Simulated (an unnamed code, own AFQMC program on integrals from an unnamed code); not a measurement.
# GeH2+ (doublet): quantum Monte Carlo beside coupled cluster as a vertical ion, def2-TZVP

How near does AFQMC come to the top of the ladder for GeH2+ (doublet)?

The runs use the unnamed code, Gaussian basis, and an in-house AFQMC program on its integrals; all values are calculated; def2-TZVP, frozen cores.

The runs, in order: Full CI; PBE (unrestricted); CCSD(T) on UHF; r2SCAN (unrestricted); PBE0 (unrestricted); B3LYP (unrestricted); Full CI; wB97M-V (unrestricted); B2PLYP (unrestricted); Full CI (quartet); CCSDT(Q) on UHF; CCSD(T) on UHF; CCSD(T) on UHF; Phaseless AFQMC, CISD trial on UHF.

### 1 The geometry

The geometry is that of the parent species, a PBE0/def2-SVP stationary point (not a proven minimum); the ion is not relaxed. No spin-orbit coupling is included. The filled d shell of Ge may be among the frozen orbitals whatever the setting's name suggests; the logs give the count.

3 atoms, charge 1, spin multiplicity 2.

Atoms are counted from 1 here; the program's logs count them from 0.

Bond lengths: Ge1–H2 1.597 Å, Ge1–H3 1.597 Å. Angles: H2–Ge1–H3 90.7°.

### 2 Full CI

Contents of in.yaml:

```yaml
crystal:
  periodic: [false, false, false]
  atoms:
    - {symbol: Ge, position_ang: [-0.570729, 0.405616, -0.263968]}
    - {symbol: H, position_ang: [0.784494, 0.745520, 0.509998]}
    - {symbol: H, position_ang: [-0.213765, -1.151126, -0.246039]}
basis:
  gaussian: {orbitals: def2-TZVP}
total_charge: 1
magnetization: {spin_polarized: false, initial_magnetization: 1}
correlation: {method: fci, electrons: outside_noble_gas}
```

Command:

```bash
$ dft run in.yaml --threads 1 --pin off --events-out ev --progress --plain --max-ram 16896MiB --backend cuda --devices 0, --max-vram 18GiB
```

Standard output:

```text
Functional definition: HF
  name "HF"
  cite "Fock, Z. Phys. 61, 126 (1930) doi:10.1007/BF01340294"
  parent pbe
  exchange = exact_x
  correlation = 0
747 factors; integrals over basis functions are off by at most 2.6e-7 eV
mean field evaluation 1: about -56494.6618 eV, gradient 9.6e0 eV
mean field evaluation 2: about -56494.6616 eV, gradient 9.6e0 eV
mean field evaluation 4: about -56495.2099 eV, gradient 9.4e-1 eV
mean field evaluation 8: about -56495.2246 eV, gradient 2.3e-3 eV
mean field -56495.22456790 eV, -2076.1612090318 hartree, gradient 4.4e-6 eV, S^2 0.750000; 0 other end points of the search recorded, 0 dependent functions left out
mean field evaluation 16: about -56495.3136 eV, gradient 4.5e-1 eV
14 core orbitals not correlated: weight in the atoms' cores, before any rotation towards them, 1.000 or more for the frozen orbitals, at most 0.000 for the correlated occupied ones
reference -56495.22456790 eV, -2076.1612090318 hartree; 3, 2 occupied and 43, 44 virtual orbitals, 747 factors
state -56497.87603327 eV, -2076.2586485867 hartree
Total energy: -56497.87603327 eV, -2076.2586485867 hartree
```

Run time: 4.6 s. Hardware: 1 × NVIDIA H100 80GB HBM3 with 1 thread of AMD EPYC 7R13 (Zen 3), shared host; peak host memory 1.5 GiB.

From the report: 3,947,250 determinants, symmetry A1.

### 3 PBE (unrestricted)

Edit in.yaml of step 2 so:

```diff
@@ -9,3 +9,4 @@
 total_charge: 1
-magnetization: {spin_polarized: false, initial_magnetization: 1}
-correlation: {method: fci, electrons: outside_noble_gas}
+magnetization: {spin_polarized: true, initial_magnetization: 1}
+hamiltonian: {xc: {name: PBE}}
+output: {orbitals: {seedname: orbitals}}
```

Command:

```bash
$ dft run in.yaml --threads 1 --pin off --events-out ev --progress --plain --max-ram 5632MiB --backend cpu
```

Standard output:

```text
Functional definition: PBE
  name "PBE"
  cite "Perdew, Burke & Ernzerhof, Phys. Rev. Lett. 77, 3865 (1996) doi:10.1103/PhysRevLett.77.3865"
  parent pbe
  parameter kappa = 0.804
  parameter beta = 0.06672455060314922
  exchange = pbe_x(kappa = kappa, mu = beta*pi^2/3)
  correlation = pbe_c(beta = beta)
446 factors; their error is unknown
mean field evaluation 1: about -56529.6364 eV, gradient 1.5e1 eV
mean field evaluation 2: about -56529.1699 eV, gradient 1.7e1 eV
mean field evaluation 4: about -56531.0128 eV, gradient 1.2e0 eV
mean field evaluation 8: about -56531.0062 eV, gradient 5.4e-3 eV
mean field evaluation 16: about -56531.0062 eV, gradient 1.5e-5 eV
mean field -56531.00624124 eV, -2077.4761612733 hartree, gradient 1.5e-5 eV, S^2 0.752407; 0 other end points of the search recorded, 0 dependent functions left out
reference -56531.00626873 eV, -2077.4761622835 hartree; 17, 16 occupied and 43, 44 virtual orbitals, 446 factors
Total energy: -56531.00626873 eV, -2077.4761622835 hartree
```

It took 0.66 s on 1 thread of AMD EPYC 7R13 (Zen 3), shared host; peak memory 1.5 GiB.

From the report: ⟨S²⟩ of the determinant 0.752 (pure doublet: 0.75).

### 4 CCSD(T) on UHF

Edit in.yaml of step 3 so:

```diff
@@ -10,3 +10,2 @@
 magnetization: {spin_polarized: true, initial_magnetization: 1}
-hamiltonian: {xc: {name: PBE}}
-output: {orbitals: {seedname: orbitals}}
+correlation: {method: ccsd_t, electrons: outside_noble_gas, hamiltonian_folder: ham}
```

Command:

```bash
$ dft run in.yaml --threads 1 --pin off --events-out ev --progress --plain --max-ram 16896MiB --backend cuda --devices 0, --max-vram 18GiB
```

Standard output, shortened:

```text
Functional definition: HF
  name "HF"
  cite "Fock, Z. Phys. 61, 126 (1930) doi:10.1007/BF01340294"
  parent pbe
[...]
423 factors; integrals over basis functions are off by at most 6.9e-4 eV
[...]
mean field -56495.31557221 eV, -2076.1645533785 hartree, gradient 1.8e-6 eV, S^2 0.766677; 2 other end points of the search recorded, 0 dependent functions left out
determinant -56495.31557221 eV, -2076.1645533785 hartree, with singles and doubles -56497.85238301 eV, -2076.2577794557 hartree
determinant -56492.94558650 eV, -2076.0774580100 hartree, with singles and doubles -56495.69949651 eV, -2076.1786623361 hartree
determinant -56492.12831682 eV, -2076.0474239031 hartree, with singles and doubles -56495.04574207 eV, -2076.1546373036 hartree
14 core orbitals not correlated: weight in the atoms' cores, before any rotation towards them, 1.000 or more for the frozen orbitals, at most 0.000 for the correlated occupied ones
reference -56495.31557221 eV, -2076.1645533785 hartree; 3, 2 occupied and 43, 44 virtual orbitals, 423 factors
second order -1.91396593 eV of doubles, -0.00000000 eV of singles
cycle   1  -2.48577404 eV  change   -1.3e-1 eV  update   1.6e-2
[...]
cycle   8  -2.49489327 eV  change    4.2e-6 eV  update   5.4e-6
perturbative correction -0.05570644 eV, -0.0020471740 hartree
Total energy: -56497.86617193 eV, -2076.2582861892 hartree
```

It took 1.8 s on 1 × NVIDIA H100 80GB HBM3 with 1 thread of AMD EPYC 7R13 (Zen 3), shared host; peak host memory 1.5 GiB.

From the report: ⟨S²⟩ of the determinant 0.767 (pure doublet: 0.75); correlation -2.5506 eV; T1 0.018; largest double amplitude 0.05.

This run also writes the integrals to the folder ham.

### 5 r2SCAN (unrestricted)

Edit in.yaml of step 4 so:

```diff
@@ -10,2 +10,2 @@
 magnetization: {spin_polarized: true, initial_magnetization: 1}
-correlation: {method: ccsd_t, electrons: outside_noble_gas, hamiltonian_folder: ham}
+hamiltonian: {xc: {name: r2SCAN}}
```

Command:

```bash
$ dft run in.yaml --threads 1 --pin off --events-out ev --progress --plain --max-ram 5632MiB --backend cpu
```

Standard output:

```text
Functional definition: r2SCAN
  name "r2SCAN"
  cite "Furness, Kaplan, Ning, Perdew & Sun, J. Phys. Chem. Lett. 11, 8208 (2020) doi:10.1021/acs.jpclett.0c02405"
  cite "Furness, Kaplan, Ning, Perdew & Sun, J. Phys. Chem. Lett. 11, 9248 (2020) doi:10.1021/acs.jpclett.0c03077"
  parent r2scan
  parameter k0 = 0.174
  parameter k1 = 0.065
  parameter a1 = 4.9479
  exchange = r2scan_x(k0 = k0, k1 = k1, a1 = a1)
  correlation = r2scan_c
446 factors; their error is unknown
mean field evaluation 1: about -56538.2742 eV, gradient 1.2e1 eV
mean field evaluation 2: about -56538.3746 eV, gradient 1.1e1 eV
mean field evaluation 4: about -56539.2717 eV, gradient 9.7e-1 eV
mean field evaluation 8: about -56539.2656 eV, gradient 4.6e-2 eV
mean field evaluation 16: about -56539.2657 eV, gradient 2.2e-5 eV
mean field -56539.26566460 eV, -2077.7796894833 hartree, gradient 2.2e-5 eV, S^2 0.755935; 0 other end points of the search recorded, 0 dependent functions left out
reference -56539.26567442 eV, -2077.7796898441 hartree; 17, 16 occupied and 43, 44 virtual orbitals, 446 factors
Total energy: -56539.26567442 eV, -2077.7796898441 hartree
```

Wall time 1.8 s (1 thread of AMD EPYC 7R13 (Zen 3), shared host); peak memory 1.5 GiB.

From the report: ⟨S²⟩ of the determinant 0.756 (pure doublet: 0.75).

### 6 PBE0 (unrestricted)

Edit in.yaml of step 5 so:

```diff
@@ -10,2 +10,3 @@
 magnetization: {spin_polarized: true, initial_magnetization: 1}
-hamiltonian: {xc: {name: r2SCAN}}
+hamiltonian: {xc: {name: PBE0}}
+output: {orbitals: {seedname: orbitals}}
```

The command is unchanged.

Standard output:

```text
Functional definition: PBE0
  name "PBE0"
  cite "Adamo & Barone, J. Chem. Phys. 110, 6158 (1999) doi:10.1063/1.478522"
  cite "Perdew, Burke & Ernzerhof, Phys. Rev. Lett. 77, 3865 (1996) doi:10.1103/PhysRevLett.77.3865"
  parent pbe
  parameter a = 0.25
  parameter kappa = 0.804
  parameter beta = 0.06672455060314922
  exchange = (1 - a)*pbe_x(kappa = kappa, mu = beta*pi^2/3) + a*exact_x
  correlation = pbe_c(beta = beta)
423 factors; integrals over basis functions are off by at most 6.9e-4 eV
mean field evaluation 1: about -56531.6281 eV, gradient 1.1e1 eV
mean field evaluation 2: about -56532.0696 eV, gradient 7.5e0 eV
mean field evaluation 4: about -56532.4585 eV, gradient 6.3e-1 eV
mean field evaluation 8: about -56532.4686 eV, gradient 2.4e-2 eV
mean field evaluation 16: about -56532.4686 eV, gradient 1.8e-5 eV
mean field -56532.46862609 eV, -2077.5299029254 hartree, gradient 1.8e-5 eV, S^2 0.754623; 0 other end points of the search recorded, 0 dependent functions left out
reference -56532.46864655 eV, -2077.5299036772 hartree; 17, 16 occupied and 43, 44 virtual orbitals, 423 factors
Total energy: -56532.46864655 eV, -2077.5299036772 hartree
```

Wall time 0.94 s (1 thread of AMD EPYC 7R13 (Zen 3), shared host); peak memory 1.5 GiB.

From the report: ⟨S²⟩ of the determinant 0.755 (pure doublet: 0.75).

### 7 B3LYP (unrestricted)

Edit in.yaml of step 6 so:

```diff
@@ -10,3 +10,2 @@
 magnetization: {spin_polarized: true, initial_magnetization: 1}
-hamiltonian: {xc: {name: PBE0}}
-output: {orbitals: {seedname: orbitals}}
+hamiltonian: {xc: {name: B3LYP}}
```

The command is unchanged.

Standard output, shortened:

```text
Functional definition: B3LYP
  name "B3LYP"
  cite "Stephens, Devlin, Chabalowski & Frisch, J. Phys. Chem. 98, 11623 (1994) doi:10.1021/j100096a001"
  cite "Becke, Phys. Rev. A 38, 3098 (1988) doi:10.1103/PhysRevA.38.3098"
  cite "Lee, Yang & Parr, Phys. Rev. B 37, 785 (1988) doi:10.1103/PhysRevB.37.785"
  cite "Vosko, Wilk & Nusair, Can. J. Phys. 58, 1200 (1980) doi:10.1139/p80-159"
[...]
477 factors; their error is unknown
[...]
mean field -56541.06120427 eV, -2077.8456743493 hartree, gradient 1.7e-5 eV, S^2 0.754631; 0 other end points of the search recorded, 0 dependent functions left out
reference -56541.06137722 eV, -2077.8456807048 hartree; 17, 16 occupied and 43, 44 virtual orbitals, 477 factors
Total energy: -56541.06137722 eV, -2077.8456807048 hartree
```

Run time: 0.94 s. Hardware: 1 thread of AMD EPYC 7R13 (Zen 3), shared host; peak memory 1.5 GiB.

From the report: ⟨S²⟩ of the determinant 0.755 (pure doublet: 0.75).

### 8 Full CI

Contents of in.yaml:

```yaml
hamiltonian:
  integrals:
    folder: ../ham
correlation: {method: fci}
```

Command:

```bash
$ dft run in.yaml --threads 1 --pin off --events-out ev --progress --plain --max-ram 16896MiB --backend cuda --devices 0, --max-vram 18GiB
```

Standard output:

```text
Functional definition: HF
  name "HF"
  cite "Fock, Z. Phys. 61, 126 (1930) doi:10.1007/BF01340294"
  parent pbe
  exchange = exact_x
  correlation = 0
reference -56495.31557221 eV, -2076.1645533785 hartree; 3, 2 occupied and 43, 44 virtual orbitals, 423 factors
state -56497.88390483 eV, -2076.2589378613 hartree
Total energy: -56497.88390483 eV, -2076.2589378613 hartree
```

Run time: 3.6 s. Hardware: 1 × NVIDIA H100 80GB HBM3 with 1 thread of AMD EPYC 7R13 (Zen 3), shared host; peak host memory 1.5 GiB.

From the report: 3,947,250 determinants.

### 9 wB97M-V (unrestricted)

Contents of in.yaml:

```yaml
crystal:
  periodic: [false, false, false]
  atoms:
    - {symbol: Ge, position_ang: [-0.570729, 0.405616, -0.263968]}
    - {symbol: H, position_ang: [0.784494, 0.745520, 0.509998]}
    - {symbol: H, position_ang: [-0.213765, -1.151126, -0.246039]}
basis:
  gaussian: {orbitals: def2-TZVP}
total_charge: 1
magnetization: {spin_polarized: true, initial_magnetization: 1}
hamiltonian: {xc: {name: wB97M-V}}
output: {orbitals: {seedname: orbitals}}
```

Command:

```bash
$ dft run in.yaml --threads 1 --pin off --events-out ev --progress --plain --max-ram 5632MiB --backend cpu
```

Standard output, shortened:

```text
Functional definition: wB97M-V
  name "wB97M-V"
  cite "Mardirossian & Head-Gordon, J. Chem. Phys. 144, 214110 (2016) doi:10.1063/1.4952647"
  cite "Becke, J. Chem. Phys. 107, 8554 (1997) doi:10.1063/1.475007"
  cite "Vydrov & Van Voorhis, J. Chem. Phys. 133, 244103 (2010) doi:10.1063/1.3521275"
  # Of w^i u^j: cxij and so on, Table III.
[...]
  gx(w, u) = 1 - cx + cx01*u + cx10*w
  gss(w, u) = css00 + css04*u^4 + css10*w + css20*w^2 + css43*w^4*u^3
  gos(w, u) = cos00 + cos10*w + (cos20 + cos21*u)*w^2 + (cos60 + cos61*u)*w^6
[...]
      + integral(e_c_pw_mod_opposite_spin*gos(b97_w_opposite, b97_u_opposite)) + vv10(b, c)
474 factors; their error is unknown
106 factors; integrals over basis functions are off by at most 7.1e-5 eV
[...]
mean field -56536.35658602 eV, -2077.6727828175 hartree, gradient 1.8e-5 eV, S^2 0.753848; 0 other end points of the search recorded, 0 dependent functions left out
reference -56536.35661752 eV, -2077.6727839750 hartree; 17, 16 occupied and 43, 44 virtual orbitals, 474 factors
Total energy: -56536.35661752 eV, -2077.6727839750 hartree
```

It took 2.9 s on 1 thread of AMD EPYC 7R13 (Zen 3), shared host; peak memory 1.5 GiB.

From the report: ⟨S²⟩ of the determinant 0.754 (pure doublet: 0.75).

### 10 B2PLYP (unrestricted)

Edit in.yaml of step 9 so:

```diff
@@ -10,3 +10,3 @@
 magnetization: {spin_polarized: true, initial_magnetization: 1}
-hamiltonian: {xc: {name: wB97M-V}}
-output: {orbitals: {seedname: orbitals}}
+hamiltonian: {xc: {name: B2PLYP}}
+correlation: {electrons: outside_noble_gas}
```

The command is unchanged.

Standard output, shortened:

```text
Functional definition: B2PLYP
  name "B2PLYP"
  cite "Grimme, J. Chem. Phys. 124, 034108 (2006) doi:10.1063/1.2148954"
  cite "Becke, Phys. Rev. A 38, 3098 (1988) doi:10.1103/PhysRevA.38.3098"
  cite "Lee, Yang & Parr, Phys. Rev. B 37, 785 (1988) doi:10.1103/PhysRevB.37.785"
[...]
423 factors; integrals over basis functions are off by at most 6.9e-4 eV
[...]
mean field -56527.72836323 eV, -2077.3557014781 hartree, gradient 1.1e-6 eV, S^2 0.759793; 0 other end points of the search recorded, 0 dependent functions left out
14 core orbitals not correlated: weight in the atoms' cores, before any rotation towards them, 0.999 or more for the frozen orbitals, at most 0.000 for the correlated occupied ones
reference -56527.72847176 eV, -2077.3557054667 hartree; 3, 2 occupied and 43, 44 virtual orbitals, 423 factors
second order -2.45574314 eV of doubles, -0.00000000 eV of singles
Total energy: -56528.39152241 eV, -2077.3800721286 hartree
```

Wall time 1.1 s (1 thread of AMD EPYC 7R13 (Zen 3), shared host); peak memory 1.5 GiB.

From the report: ⟨S²⟩ of the determinant 0.760 (pure doublet: 0.75).

### 11 Full CI (quartet)

Edit in.yaml of step 10 so:

```diff
@@ -9,4 +9,3 @@
 total_charge: 1
-magnetization: {spin_polarized: true, initial_magnetization: 1}
-hamiltonian: {xc: {name: B2PLYP}}
-correlation: {electrons: outside_noble_gas}
+magnetization: {spin_polarized: false, initial_magnetization: 3}
+correlation: {method: fci, electrons: outside_noble_gas}
```

Command:

```bash
$ dft run in.yaml --threads 1 --pin off --events-out ev --progress --plain --max-ram 16896MiB --backend cuda --devices 0, --max-vram 18GiB
```

Standard output:

```text
Functional definition: HF
  name "HF"
  cite "Fock, Z. Phys. 61, 126 (1930) doi:10.1007/BF01340294"
  parent pbe
  exchange = exact_x
  correlation = 0
747 factors; integrals over basis functions are off by at most 2.6e-7 eV
mean field evaluation 1: about -56491.7956 eV, gradient 8.0e0 eV
mean field evaluation 2: about -56491.7993 eV, gradient 8.0e0 eV
mean field evaluation 4: about -56492.3109 eV, gradient 1.2e0 eV
mean field evaluation 8: about -56492.3174 eV, gradient 9.7e-4 eV
mean field evaluation 16: about -56491.9444 eV, gradient 2.9e0 eV
mean field -56492.31741611 eV, -2076.0543731738 hartree, gradient 4.2e-6 eV, S^2 3.750000; 2 other end points of the search recorded, 0 dependent functions left out
14 core orbitals not correlated: weight in the atoms' cores, before any rotation towards them, 1.000 or more for the frozen orbitals, at most 0.000 for the correlated occupied ones
reference -56492.31741611 eV, -2076.0543731738 hartree; 4, 1 occupied and 42, 45 virtual orbitals, 747 factors
state -56494.63981924 eV, -2076.1397199147 hartree
Total energy: -56494.63981924 eV, -2076.1397199147 hartree
```

Run time: 8 s. Hardware: 1 × NVIDIA H100 80GB HBM3 with 1 thread of AMD EPYC 7R13 (Zen 3), shared host; peak host memory 1.5 GiB.

From the report: 1,873,309 determinants, symmetry A2.

### 12 CCSDT(Q) on UHF

Edit in.yaml of step 11 so:

```diff
@@ -9,3 +9,3 @@
 total_charge: 1
-magnetization: {spin_polarized: false, initial_magnetization: 3}
-correlation: {method: fci, electrons: outside_noble_gas}
+magnetization: {spin_polarized: true, initial_magnetization: 1}
+correlation: {method: ccsdt_q, electrons: outside_noble_gas}
```

Launched as before.

Standard output, shortened:

```text
Functional definition: HF
  name "HF"
  cite "Fock, Z. Phys. 61, 126 (1930) doi:10.1007/BF01340294"
  parent pbe
[...]
747 factors; integrals over basis functions are off by at most 2.6e-7 eV
[...]
mean field -56495.31559308 eV, -2076.1645541453 hartree, gradient 2.2e-6 eV, S^2 0.766678; 2 other end points of the search recorded, 0 dependent functions left out
determinant -56495.31559308 eV, -2076.1645541453 hartree, with singles and doubles -56497.85241614 eV, -2076.2577806733 hartree
determinant -56492.94560998 eV, -2076.0774588729 hartree, with singles and doubles -56495.69953077 eV, -2076.1786635952 hartree
determinant -56492.12833688 eV, -2076.0474246405 hartree, with singles and doubles -56495.04577428 eV, -2076.1546384873 hartree
14 core orbitals not correlated: weight in the atoms' cores, before any rotation towards them, 1.000 or more for the frozen orbitals, at most 0.000 for the correlated occupied ones
reference -56495.31559308 eV, -2076.1645541453 hartree; 3, 2 occupied and 43, 44 virtual orbitals, 747 factors
second order -1.91398405 eV of doubles, -0.00000000 eV of singles
cycle   1  -2.29662512 eV  change   -3.8e-1 eV  update   5.7e-2
[...]
cycle  14  -2.56729330 eV  change    7.2e-8 eV  update   1.3e-7
perturbative correction -0.00097121 eV, -0.0000356911 hartree
Total energy: -56497.88385759 eV, -2076.2589361252 hartree
```

Wall time 3.4 s (1 × NVIDIA H100 80GB HBM3 with 1 thread of AMD EPYC 7R13 (Zen 3), shared host); peak host memory 1.5 GiB.

From the report: ⟨S²⟩ of the determinant 0.767 (pure doublet: 0.75); correlation -2.5683 eV; T1 0.019; largest double amplitude 0.06.

### 13 CCSD(T) on UHF

Edit in.yaml of step 12 so:

```diff
@@ -7,5 +7,5 @@
 basis:
-  gaussian: {orbitals: def2-TZVP}
+  gaussian: {orbitals: def2-TZVPP}
 total_charge: 1
 magnetization: {spin_polarized: true, initial_magnetization: 1}
-correlation: {method: ccsdt_q, electrons: outside_noble_gas}
+correlation: {method: ccsd_t, electrons: outside_noble_gas}
```

The command is unchanged.

Standard output, shortened:

```text
Functional definition: HF
  name "HF"
  cite "Fock, Z. Phys. 61, 126 (1930) doi:10.1007/BF01340294"
  parent pbe
[...]
469 factors; integrals over basis functions are off by at most 9.3e-4 eV
[...]
mean field -56495.33121859 eV, -2076.1651283724 hartree, gradient 2.0e-6 eV, S^2 0.766960; 2 other end points of the search recorded, 0 dependent functions left out
determinant -56495.33121859 eV, -2076.1651283724 hartree, with singles and doubles -56498.00366180 eV, -2076.2633388488 hartree
determinant -56492.96273908 eV, -2076.0780883558 hartree, with singles and doubles -56495.81121096 eV, -2076.1827677666 hartree
determinant -56492.14626145 eV, -2076.0480833563 hartree, with singles and doubles -56495.16959563 eV, -2076.1591888381 hartree
14 core orbitals not correlated: weight in the atoms' cores, before any rotation towards them, 1.000 or more for the frozen orbitals, at most 0.000 for the correlated occupied ones
reference -56495.33121859 eV, -2076.1651283724 hartree; 3, 2 occupied and 59, 60 virtual orbitals, 469 factors
second order -2.03167927 eV of doubles, -0.00000000 eV of singles
cycle   1  -2.58772068 eV  change   -1.7e-1 eV  update   1.7e-2
[...]
cycle   9  -2.59758555 eV  change    1.6e-6 eV  update   1.6e-6
perturbative correction -0.05840128 eV, -0.0021462075 hartree
Total energy: -56497.98720543 eV, -2076.2627340883 hartree
```

It took 2.3 s on 1 × NVIDIA H100 80GB HBM3 with 1 thread of AMD EPYC 7R13 (Zen 3), shared host; peak host memory 1.5 GiB.

From the report: ⟨S²⟩ of the determinant 0.767 (pure doublet: 0.75); correlation -2.6560 eV; T1 0.018; largest double amplitude 0.05.

[end of part 1 of 2]
